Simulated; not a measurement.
# GePd: further runs on a relaxed guess, part 2 of 3

The task, for GePd: compute bands, density of states and charges, tighten the relaxation, compute its phonons and see how the gap depends on the functional.

DFT PBE, scalar-relativistic, plane waves, PAW.

**3. Tight relaxation for the response runs, on the response runs' mesh and smearing**

The input, input.yaml:

```yaml
crystal:
  lattice:
    - [5.8741166517, 0.0, 0.0]
    - [0.0, 3.558189539, 0.0]
    - [0.0, 0.0, 6.3456686372]
  atoms:
    - { symbol: Ge, position: [0.8139010318, 0.75, 0.5770593248] }
    - { symbol: Ge, position: [0.1860989682, 0.25, 0.4229406752] }
    - { symbol: Ge, position: [0.6860989682, 0.25, 0.0770593248] }
    - { symbol: Ge, position: [0.3139010318, 0.75, 0.9229406752] }
    - { symbol: Pd, position: [0.9965938413, 0.75, 0.1904256822] }
    - { symbol: Pd, position: [0.0034061587, 0.25, 0.8095743178] }
    - { symbol: Pd, position: [0.5034061587, 0.25, 0.6904256822] }
    - { symbol: Pd, position: [0.4965938413, 0.75, 0.3095743178] }
basis:
  ecutwfc: 420
kpoints:
  mp_grid: { grid: [6, 10, 6] }
hamiltonian:
  xc: pbe
scf:
  occupations: { method: fermi_dirac, width: 0.15 }
output:
  forces: true
  stress: true
  eigenvalues: true
relax:
  adjacent_minimum: "off"
  f_tol: 0.001
  max_steps: 60
  cell: { stress_tol: 0.01 }
```

On the command line:

```
> dft run input.yaml --threads 1 --pin off --max-ram 2560MiB --backend cpu --events-out ev --progress --plain --runs-dir out
```

What it wrote:

```text
Warning: RAYON_NUM_THREADS=1 ignored (pool sized by the plan → 1); use --threads N
band count auto-derived: 78 (N_el = 128.0; filled up to band 64; 77 by the electrons, moments and atoms)
Engine: dft, x86_64-unknown-linux-gnu
Pseudopotentials: kind: paw
Pseudopotential: Ge, paw, valence charge 14, recommended cutoff 420 eV (normal), Ge.paw
Pseudopotential: Pd, paw, valence charge 18, recommended cutoff 420 eV (normal), Pd.paw
Functional definition: PBE
  parameter kappa = 0.804
  parameter beta = 0.06672455060314922
  exchange = pbe_x(kappa = kappa, mu = beta*pi^2/3)
  correlation = pbe_c(beta = beta)
Crystal: 8 atoms, lattice volume = 132.632 Å³
Basis set: ecut = 420 eV, 2597 PW (Γ), exchange–correlation on 80×48×90 points (8 copies of the dense FFT grid, shifted against one another)
Bands: 78, of which v1, the nominal top of the filled ones, is band 64 counted from 1 (63 counted from 0)
Symmetry: 8 space group operations
Space group: Pnma (ITA 62), of the structure as read, at distance tolerance 5.1e-5 Å
k-points: 96 of 360
Non-local potential: Ge, projectors of the file, l = 0: 2, l = 1: 2, l = 2: 3, l = 3: 1
Non-local potential: Pd, projectors of the file, l = 0: 2, l = 1: 2, l = 2: 2, l = 3: 1
PAW form: soft (Blöchl's): semilocal exchange-correlation on the pseudo side does not see the compensation charge
PAW one-centre angular grid: Ge, 590 points (default); XC on 64 Gauss nodes
PAW one-centre angular grid: Pd, 590 points (default); XC on 64 Gauss nodes
Initial density: superposition of atomic densities (neutral atoms: chi_scale 0, normalization atom), corrected by the library's trained network
Initial wavefunctions: pseudopotential atomic-orbital guess
Functional: x = pbe(κ = 0.804, μ = 0.2195149727645171), c = pbe(β = 0.06672455060314922)
SCF iter   1: F=—  HF=-45075.050447 eV  |F-HF|=—  |Δ(HF+E_count)|=         —  Δρ=2.11e-3  dr2=1.93e-3  ethr=1.77e-3  ⟨swp⟩=5.1  Hψ=26230  notcnv=0  defer=53
preconditioner: auto → Kerker (q_TF=auto, 2.712 Å⁻¹)  [metal: Δε(μ)=0.044 eV  Ē_g=17.377 eV  σ=0.150 eV  W_gap=0.07  n_scr=42 (ndim 8)  ℏωp=31.6 eV  f_vac=0.001  D(μ)=2.21/eV (n_scr^D=8)]
SCF iter   2: F=—  HF=-45075.052289 eV  |F-HF|=—  |Δ(HF+E_count)|=   1.84e-3  Δρ=1.23e-3  dr2=7.28e-4  ethr=1.50e-6  ⟨swp⟩=3.3  Hψ=15794  notcnv=0  defer=53
SCF iter   3: F=—  HF=-45075.052954 eV  |F-HF|=—  |Δ(HF+E_count)|=   6.66e-4  Δρ=1.68e-4  dr2=2.77e-5  ethr=5.69e-7  ⟨swp⟩=2.0  Hψ=9968  notcnv=0  defer=53
SCF iter   4: F=—  HF=-45075.052887 eV  |F-HF|=—  |Δ(HF+E_count)|=   6.75e-5  Δρ=7.29e-5  dr2=5.38e-6  ethr=2.17e-8  ⟨swp⟩=2.0  Hψ=11717  notcnv=0  defer=53
SCF iter   5: F=—  HF=-45075.052887 eV  |F-HF|=—  |Δ(HF+E_count)|=   4.97e-7  Δρ=2.22e-5  dr2=8.48e-7  ethr=4.20e-9  ⟨swp⟩=2.1  Hψ=10828  notcnv=0  defer=53
SCF iter   6: F=-45075.052887 eV  HF=-45075.052887 eV  |F-HF|=6.81e-9  |Δ(HF+E_count)|=   1.32e-8  Δρ=8.14e-6  dr2=9.71e-8  ethr=7.81e-11  ⟨swp⟩=7.1  Hψ=28210  notcnv=0
SCF 1 converged in 6 iterations: F = -45075.052887 eV  dr2 = 9.71e-8
relax step   1: F+E_penalty+E_count = -45075.05288715 eV  Δ(F+E_penalty+E_count) = +0.000e0 eV  max|allowed force component| = 8.689e-3 eV/Å  Δτ_max = 0.0000 Å  P = +0.149 GPa  Ω = 132.632 Å³  (6 SCF iters, dr2 threshold 1.00e-7 eV, accepted)
Crystal: 8 atoms, lattice volume = 132.873 Å³
Basis set: ecut = 420 eV, 2593 PW (Γ), exchange–correlation on 80×48×90 points (8 copies of the dense FFT grid, shifted against one another)
Initial density: handed on by an earlier stage of this run
Initial wavefunctions: those handed on with the density
iter 1 solved again at ethr=4.98e-7 eV; its pass at ethr=3.10e-3 eV (dr2=6.37e-4 eV) is discarded
SCF iter   1: F=—  HF=-45075.053899 eV  |F-HF|=—  |Δ(HF+E_count)|=         —  Δρ=6.50e-4  dr2=3.39e-4  ethr=4.98e-7  ⟨swp⟩=2.6  Hψ=30592  notcnv=0
preconditioner: auto → Kerker (q_TF=auto, 2.711 Å⁻¹)  [metal: Δε(μ)=0.053 eV  Ē_g=17.370 eV  σ=0.150 eV  W_gap=0.09  n_scr=42 (ndim 8)  ℏωp=31.6 eV  f_vac=0.001  D(μ)=2.26/eV (n_scr^D=8)]
SCF iter   2: F=—  HF=-45075.053865 eV  |F-HF|=—  |Δ(HF+E_count)|=   3.41e-5  Δρ=3.75e-4  dr2=1.16e-4  ethr=2.65e-7  ⟨swp⟩=1.0  Hψ=7488  notcnv=0
SCF iter   3: F=—  HF=-45075.053786 eV  |F-HF|=—  |Δ(HF+E_count)|=   7.89e-5  Δρ=4.60e-5  dr2=2.83e-6  ethr=9.04e-8  ⟨swp⟩=2.0  Hψ=9607  notcnv=0
SCF iter   4: F=—  HF=-45075.053786 eV  |F-HF|=—  |Δ(HF+E_count)|=   2.87e-8  Δρ=1.69e-5  dr2=2.99e-7  ethr=2.21e-9  ⟨swp⟩=2.0  Hψ=12068  notcnv=0
iter 5 did not close the SCF: its close was put off for the readings that it lacked (scf_convergence_deferred on its scf_iter line)
SCF iter   5: F=-45075.053786 eV  HF=-45075.053786 eV  |F-HF|=8.25e-8  |Δ(HF+E_count)|=   1.00e-8  Δρ=7.01e-6  dr2=5.67e-8  ethr=2.34e-10  ⟨swp⟩=2.0  Hψ=11907  notcnv=0
SCF iter   6: F=-45075.053786 eV  HF=-45075.053786 eV  |F-HF|=1.08e-9  |Δ(HF+E_count)|=   3.13e-8  Δρ=2.84e-6  dr2=1.07e-8  ethr=4.43e-11  ⟨swp⟩=2.0  Hψ=22046  notcnv=0
SCF 2 converged in 6 iterations: F = -45075.053786 eV  dr2 = 1.07e-8
relax step   2: F+E_penalty+E_count = -45075.05378568 eV  Δ(F+E_penalty+E_count) = -8.985e-4 eV  max|allowed force component| = 1.522e-2 eV/Å  Δτ_max = 0.0026 Å  P = -0.058 GPa  Ω = 132.873 Å³  energy of the carried Pulay correction = -8.374e-5 eV  (6 SCF iters, dr2 threshold 2.50e-7 eV, accepted)
Crystal: 8 atoms, lattice volume = 132.826 Å³
iter 1 solved again at ethr=9.19e-8 eV; its pass at ethr=3.10e-3 eV (dr2=1.18e-4 eV) is discarded
SCF iter   1: F=—  HF=-45075.054056 eV  |F-HF|=—  |Δ(HF+E_count)|=         —  Δρ=3.35e-4  dr2=9.17e-5  ethr=9.19e-8  ⟨swp⟩=2.0  Hψ=28848  notcnv=0
preconditioner: auto → Kerker (q_TF=auto, 2.712 Å⁻¹)  [metal: Δε(μ)=0.039 eV  Ē_g=17.373 eV  σ=0.150 eV  W_gap=0.06  n_scr=42 (ndim 8)  ℏωp=31.6 eV  f_vac=0.001  D(μ)=2.26/eV (n_scr^D=8)]
SCF iter   2: F=—  HF=-45075.053984 eV  |F-HF|=—  |Δ(HF+E_count)|=   7.17e-5  Δρ=1.89e-4  dr2=3.06e-5  ethr=7.17e-8  ⟨swp⟩=1.0  Hψ=7488  notcnv=0
SCF iter   3: F=—  HF=-45075.053965 eV  |F-HF|=—  |Δ(HF+E_count)|=   1.89e-5  Δρ=2.07e-5  dr2=4.19e-7  ethr=2.39e-8  ⟨swp⟩=2.0  Hψ=9789  notcnv=0
SCF iter   4: F=—  HF=-45075.053965 eV  |F-HF|=—  |Δ(HF+E_count)|=   4.98e-9  Δρ=6.41e-6  dr2=3.70e-8  ethr=3.27e-10  ⟨swp⟩=2.0  Hψ=12090  notcnv=0
iter 5 did not close the SCF: its close was put off for the readings that it lacked (scf_convergence_deferred on its scf_iter line)
SCF iter   5: F=-45075.053965 eV  HF=-45075.053965 eV  |F-HF|=6.76e-9  |Δ(HF+E_count)|=   4.17e-9  Δρ=2.47e-6  dr2=7.27e-9  ethr=2.89e-11  ⟨swp⟩=2.0  Hψ=12093  notcnv=0
SCF iter   6: F=-45075.053965 eV  HF=-45075.053965 eV  |F-HF|=8.00e-10  |Δ(HF+E_count)|=   1.46e-9  Δρ=1.16e-6  dr2=1.82e-9  ethr=5.68e-12  ⟨swp⟩=2.0  Hψ=22111  notcnv=0
SCF 3 converged in 6 iterations: F = -45075.053965 eV  dr2 = 1.82e-9
relax step   3: F+E_penalty+E_count = -45075.05396545 eV  Δ(F+E_penalty+E_count) = -1.798e-4 eV  max|allowed force component| = 5.757e-3 eV/Å  Δτ_max = 0.0019 Å  P = -0.016 GPa  Ω = 132.826 Å³  energy of the carried Pulay correction = -6.713e-5 eV  (6 SCF iters, dr2 threshold 3.66e-8 eV, accepted)
[... 12 lines left out ...]
relax step   4: F+E_penalty+E_count = -45075.05381838 eV  Δ(F+E_penalty+E_count) = +1.471e-4 eV  max|allowed force component| = 1.501e-2 eV/Å  Δτ_max = 0.0035 Å  P = +0.083 GPa  Ω = 132.789 Å³  energy of the carried Pulay correction = -5.443e-5 eV  (7 SCF iters, dr2 threshold 4.85e-9 eV, rejected (line search))
[... 14 lines left out ...]
relax step   5: F+E_penalty+E_count = -45075.05400025 eV  Δ(F+E_penalty+E_count) = -3.479e-5 eV  max|allowed force component| = 6.439e-4 eV/Å  Δτ_max = 0.0017 Å  P = -0.022 GPa  Ω = 132.846 Å³  energy of the carried Pulay correction = -7.413e-5 eV  (10 SCF iters, accepted)
[... 11 lines left out ...]
relax step   6: F+E_penalty+E_count = -45075.05401378 eV  Δ(F+E_penalty+E_count) = -1.353e-5 eV  max|allowed force component| = 2.099e-4 eV/Å  Δτ_max = 0.0004 Å  P = +0.006 GPa  Ω = 132.819 Å³  energy of the carried Pulay correction = -6.493e-5 eV  (6 SCF iters, dr2 threshold 2.23e-9 eV, accepted)
Initial wavefunctions: pseudopotential atomic-orbital guess (no wavefunctions were taken with the density)
iter 1 solved again at ethr=2.73e-8 eV; its pass at ethr=3.10e-3 eV (dr2=3.50e-5 eV) is discarded
SCF iter   1: F=—  HF=-45075.053579 eV  |F-HF|=—  |Δ(HF+E_count)|=         —  Δρ=2.81e-4  dr2=2.20e-6  ethr=2.73e-8  ⟨swp⟩=3.8  Hψ=44650  notcnv=0
SCF iter   2: F=—  HF=-45075.053932 eV  |F-HF|=—  |Δ(HF+E_count)|=   3.53e-4  Δρ=1.43e-4  dr2=5.65e-7  ethr=1.72e-9  ⟨swp⟩=1.1  Hψ=7505  notcnv=0
SCF iter   3: F=—  HF=-45075.054077 eV  |F-HF|=—  |Δ(HF+E_count)|=   1.45e-4  Δρ=1.15e-6  dr2=7.46e-10  ethr=4.42e-10  ⟨swp⟩=1.0  Hψ=7488  notcnv=0
SCF iter   4: F=—  HF=-45075.054077 eV  |F-HF|=—  |Δ(HF+E_count)|=  8.29e-10  Δρ=3.76e-7  dr2=8.69e-11  ethr=1.00e-12  ⟨swp⟩=2.0  Hψ=12117  notcnv=0
SCF iter   5: F=—  HF=-45075.054077 eV  |F-HF|=—  |Δ(HF+E_count)|=  5.82e-11  Δρ=1.65e-7  dr2=2.72e-11  ethr=1.00e-12  ⟨swp⟩=1.0  Hψ=7488  notcnv=0
SCF iter   6: F=—  HF=-45075.054077 eV  |F-HF|=—  |Δ(HF+E_count)|=  2.18e-11  Δρ=4.62e-8  dr2=5.09e-12  ethr=1.00e-12  ⟨swp⟩=1.0  Hψ=7488  notcnv=0
iter 7 did not close the SCF: its close was put off for the readings that it lacked (scf_convergence_deferred on its scf_iter line)
SCF iter   7: F=-45075.054077 eV  HF=-45075.054077 eV  |F-HF|=1.46e-11  |Δ(HF+E_count)|=  2.18e-11  Δρ=2.06e-8  dr2=7.52e-13  ethr=1.00e-12  ⟨swp⟩=1.0  Hψ=7488  notcnv=0
iter 8 did not close the SCF: its close was put off for the readings that it lacked (scf_convergence_deferred on its scf_iter line)
SCF iter   8: F=-45075.054077 eV  HF=-45075.054077 eV  |F-HF|=7.28e-12  |Δ(HF+E_count)|=  1.46e-11  Δρ=6.33e-9  dr2=4.29e-14  ethr=1.00e-12  ⟨swp⟩=1.0  Hψ=7488  notcnv=0
iter 9 did not close the SCF: its close was put off for the readings that it lacked (scf_convergence_deferred on its scf_iter line)
SCF iter   9: F=-45075.054077 eV  HF=-45075.054077 eV  |F-HF|=0.00e0  |Δ(HF+E_count)|=    0.00e0  Δρ=1.53e-9  dr2=3.33e-15  ethr=1.00e-12  ⟨swp⟩=1.0  Hψ=7488  notcnv=0
iter 10 did not close the SCF: its close was put off for the readings that it lacked (scf_convergence_deferred on its scf_iter line)
SCF iter  10: F=-45075.054077 eV  HF=-45075.054077 eV  |F-HF|=0.00e0  |Δ(HF+E_count)|=    0.00e0  Δρ=3.84e-10  dr2=2.95e-16  ethr=1.00e-12  ⟨swp⟩=1.0  Hψ=7488  notcnv=0
SCF iter  11: F=-45075.054077 eV  HF=-45075.054077 eV  |F-HF|=7.28e-12  |Δ(HF+E_count)|=  7.28e-12  Δρ=1.20e-10  dr2=1.74e-17  ethr=1.00e-12  ⟨swp⟩=1.0  Hψ=15363  notcnv=0
SCF 7 converged in 11 iterations: F = -45075.054077 eV  dr2 = 1.74e-17
relax step   7: F+E_penalty+E_count = -45075.05407676 eV  Δ(F+E_penalty+E_count) = -6.298e-5 eV  max|allowed force component| = 2.057e-4 eV/Å  Δτ_max = 0.0000 Å  P = +0.006 GPa  Ω = 132.819 Å³  stress off target by 9.88e-3 GPa  SCF on the basis re-selected at this cell (its energy is not comparable with the rows above)  (11 SCF iters)
basis re-selected at this cell: Δ(F+E_penalty+E_count) = -6.298e-5 eV, ΔP = -0.001 GPa vs the last step (what re-selecting the basis moved, of the pressure what is left beyond the Pulay correction that the steps carried, after the strain that the cell walked since its last selection, with what the two solves' SCF thresholds leave and, on support functions, any second-order correction that the steps lacked; it is no measure of the basis error at this ecutwfc). This SCF's stress stands 9.88e-3 GPa from its target on what of the cell is left free (relax.cell.stress_tol is 1.00e-2 GPa) and its largest allowed force component is 2.06e-4 eV/Å (relax.f_tol is 1.00e-3 eV/Å): within both
SCF converged after 11 iterations
Free energy (F): -45075.054077 eV
Harris-Foulkes:  -45075.054077 eV  (|F-HF|=7.28e-12)
Internal energy: -45074.880705 eV  (E = F + TS)
E sigma→0 (E₀):  -45074.967391 eV
Entropy (-TS):   -0.173372 eV (-21.671 meV/atom)
Fermi energy:    15.478322 eV
--- Per-component energies (eV) ---
  E_band       = -1154.483497
  E_kinetic    = 2500.681683
  E_local      = -16529.374711  (includes V_loc(G=0)·N_el)
  E_nonlocal   = 2537.349978
  E_hartree    = 7004.716837
  E_xc         = -979.079837
  E_vxc        = -1107.973053  (∫ρ·V_xc dr)
  E_paw        = -23078.136606  (= ΣΔE_a)
  E_vpaw       = -2564.603006  (= ΣTr[D̂ρ^β])
  E_aug_tail   = 0.001938  (compensation charges beyond the density's cutoff)
  E_ewald      = -16531.039987
  E_smearing   = -0.173372  (= −TS)
  E_closure    = -0.000000  (closes the sum)
  Σ components = -45075.054077   (vs F -45075.054077, Δ=0.00e0)
--- Forces (eV/Å), atoms counted from 1 ---
  atom   1  Ge     0.00016326     0.00000000    -0.00008220
  atom   2  Ge    -0.00016326    -0.00000000     0.00008220
  atom   3  Ge    -0.00016326    -0.00000000    -0.00008220
  atom   4  Ge     0.00016326     0.00000000     0.00008220
  atom   5  Pd    -0.00020565     0.00000000     0.00010812
  atom   6  Pd     0.00020565    -0.00000000    -0.00010812
  atom   7  Pd     0.00020565     0.00000000     0.00010812
  atom   8  Pd    -0.00020565    -0.00000000    -0.00010812
  max |Σ_I F_I| component: 8.67e-19 eV/Å
--- Stress (GPa, compression-positive) ---
        0.009880      -0.000000      -0.000000
       -0.000000       0.003671      -0.000000
       -0.000000      -0.000000       0.003552
  P = ⅓ Tr σ = 0.0057 GPa (0.057 kbar)
--- Band table (eV; the first three rows and the last of 96) ---
  k-point 0: bands = ["-69.6256", "-69.6205", "-69.6204", "-69.6153", "-35.4137", "-35.4123", "-35.4085", "-35.4043", "-35.3599", "-35.3585", "-35.3383", "-35.3377", "-35.3311", "-35.3304", "-35.3142", "-35.3069", "-9.3986", "-9.3947", "-9.3855", "-9.3826", "-9.3613", "-9.3569", "-9.3525", "-9.3474", "-9.3470", "-9.3468", "-9.3443", "-9.3366", "-9.3354", "-9.3310", "-9.3282", "-9.3261", "-9.3260", "-9.3216", "-9.3214", "-9.3173", "3.6173", "5.8025", "6.5874", "7.2409", "9.3959", "9.6209", "10.5594", "10.7468", "10.8876", "10.9078", "11.0415", "11.1436", "11.4457", "11.5416", "11.8442", "11.8764", "11.8857", "12.4314", "12.4831", "12.4991", "12.7680", "12.8083", "12.8485", "12.8639", "13.3553", "14.0324", "14.2708", "15.2878", "15.7508", "16.3683", "19.2033", "19.2521", "19.3014", "19.3902", "19.9238", "21.3472", "21.3518", "21.6407", "22.2883", "22.4655", "23.8020", "24.3534"]
  k-point 1: bands = ["-69.6254", "-69.6218", "-69.6191", "-69.6155", "-35.4133", "-35.4120", "-35.4084", "-35.4048", "-35.3600", "-35.3587", "-35.3379", "-35.3372", "-35.3317", "-35.3308", "-35.3136", "-35.3073", "-9.3983", "-9.3949", "-9.3853", "-9.3827", "-9.3609", "-9.3571", "-9.3519", "-9.3477", "-9.3476", "-9.3457", "-9.3448", "-9.3372", "-9.3355", "-9.3319", "-9.3278", "-9.3258", "-9.3255", "-9.3218", "-9.3215", "-9.3175", "3.7138", "5.5241", "6.7230", "7.2194", "9.1964", "10.1049", "10.5313", "10.7929", "10.9122", "10.9414", "11.0072", "11.0317", "11.4214", "11.5788", "11.6217", "11.8238", "11.9740", "12.3463", "12.4275", "12.5126", "12.6875", "12.7451", "12.8487", "12.9263", "13.6037", "13.8499", "14.2416", "15.5737", "16.0586", "16.4500", "18.6655", "18.9573", "19.3320", "19.3421", "19.8159", "21.2874", "21.6550", "21.8103", "22.3601", "23.0594", "23.5188", "24.3750"]
  k-point 2: bands = ["-69.6249", "-69.6230", "-69.6179", "-69.6160", "-35.4122", "-35.4114", "-35.4083", "-35.4062", "-35.3601", "-35.3593", "-35.3368", "-35.3358", "-35.3333", "-35.3321", "-35.3120", "-35.3084", "-9.3974", "-9.3955", "-9.3846", "-9.3831", "-9.3600", "-9.3578", "-9.3504", "-9.3483", "-9.3481", "-9.3463", "-9.3437", "-9.3389", "-9.3356", "-9.3335", "-9.3268", "-9.3255", "-9.3243", "-9.3227", "-9.3209", "-9.3182", "3.9959", "4.9847", "6.9135", "7.1572", "9.2840", "10.2740", "10.6375", "10.7049", "10.9039", "10.9672", "10.9762", "11.0164", "11.3913", "11.6546", "11.6567", "11.7260", "11.9207", "12.2721", "12.4195", "12.4598", "12.4859", "12.6791", "12.8048", "13.2482", "13.4207", "13.8171", "14.4655", "16.0672", "16.2479", "16.7265", "17.9184", "18.4081", "18.9164", "19.5712", "20.3338", "21.1027", "21.8128", "22.1368", "22.6707", "23.3828", "23.5813", "23.6457"]
  k-point 95: bands = ["-69.6201", "-69.6201", "-69.6201", "-69.6201", "-35.3958", "-35.3958", "-35.3958", "-35.3958", "-35.3670", "-35.3670", "-35.3670", "-35.3670", "-35.3246", "-35.3246", "-35.3246", "-35.3246", "-9.3847", "-9.3847", "-9.3847", "-9.3847", "-9.3592", "-9.3592", "-9.3592", "-9.3592", "-9.3397", "-9.3397", "-9.3397", "-9.3397", "-9.3263", "-9.3263", "-9.3263", "-9.3263", "-9.3197", "-9.3197", "-9.3197", "-9.3197", "6.5100", "6.5100", "6.5100", "6.5100", "9.8043", "9.8043", "9.8043", "9.8043", "11.0854", "11.0854", "11.0854", "11.0854", "11.6165", "11.6165", "11.6165", "11.6165", "12.4241", "12.4241", "12.4241", "12.4241", "12.8116", "12.8116", "12.8116", "12.8116", "13.3425", "13.3425", "13.3425", "13.3425", "17.7857", "17.7857", "17.7857", "17.7857", "18.5287", "18.5287", "18.5287", "18.5287", "21.0026", "21.0026", "21.0026", "21.0026", "22.8204", "22.8204"]
--- Relaxed structure (6 steps of the walk, 5 accepted, 1 SCFs on fresh bases) ---
  F+E_penalty+E_count = -45075.05407676 eV   max|allowed force component| = 2.057e-4 eV/Å   (the final SCF, on the basis selected at the relaxed cell)
  cell:  # Å, volume = 132.8192 Å³
    - [5.844932178655138, 7.764263623940758e-34, 3.882142051605093e-34]
    - [4.031272809324316e-34, 3.578070550509688, 8.398464737025347e-35]
    - [4.193785810313499e-34, 1.4977806465405355e-34, 6.350859200751592]
  atoms:
    - { symbol: Ge, position: [0.8141694042091973, 0.75, 0.5777509571890823] }
    - { symbol: Ge, position: [0.18583059579080266, 0.25000000000000006, 0.42224904281091774] }
    - { symbol: Ge, position: [0.6858305957908027, 0.25000000000000006, 0.07775095718908225] }
    - { symbol: Ge, position: [0.3141694042091973, 0.75, 0.9222490428109178] }
    - { symbol: Pd, position: [0.9963519473913386, 0.75, 0.19053774212977995] }
    - { symbol: Pd, position: [0.0036480526086611373, 0.25000000000000006, 0.8094622578702201] }
    - { symbol: Pd, position: [0.5036480526086612, 0.25000000000000006, 0.6905377421297799] }
    - { symbol: Pd, position: [0.4963519473913388, 0.75, 0.30946225787022] }
```

Run time: 6.9 min. Hardware: 1 thread of Intel Xeon Platinum 8259CL at 2.50GHz (Skylake/Cascade Lake), shared host; peak memory 0.95 GiB.

The steps of the relaxation:

| step | energy from step 1 (eV/cell) | largest force component (eV/Å) | pressure (GPa) | volume (Å³) |
| --- | --- | --- | --- | --- |
| 1 | 0.0000 | 0.0087 | 0.15 | 132.63 |
| 2 | -0.0009 | 0.0152 | -0.06 | 132.87 |
| 3 | -0.0011 | 0.0058 | -0.02 | 132.83 |
| 4 | -0.0009 | 0.0150 | 0.08 | 132.79 |
| 5 | -0.0011 | 0.0006 | -0.02 | 132.85 |
| 6 | -0.0011 | 0.0002 | 0.01 | 132.82 |
| 7 | -0.0012 | 0.0002 | 0.01 | 132.82 |

Step 1 is the start. Step 7 repeats the geometry before it on a plane-wave basis chosen anew for that cell, so its energy need not be comparable with the rows above. Step 4 was tried and not accepted.

|  | before | after | change |
| --- | --- | --- | --- |
| a (Å) | 5.874 | 5.845 | -0.5 % |
| b (Å) | 3.558 | 3.578 | +0.6 % |
| c (Å) | 6.346 | 6.351 | +0.1 % |
| volume (Å³/atom) | 16.58 | 16.60 | +0.1 % |
| shortest distance (Å) | 2.521 | 2.521 | 0.0 % |
| space group (0.01 Å) | Pnma | Pnma | same |

Forces and stress were held to the start's 8 operations: a distortion of lower symmetry was not tested.

(Part 2 of 3 ends here.)
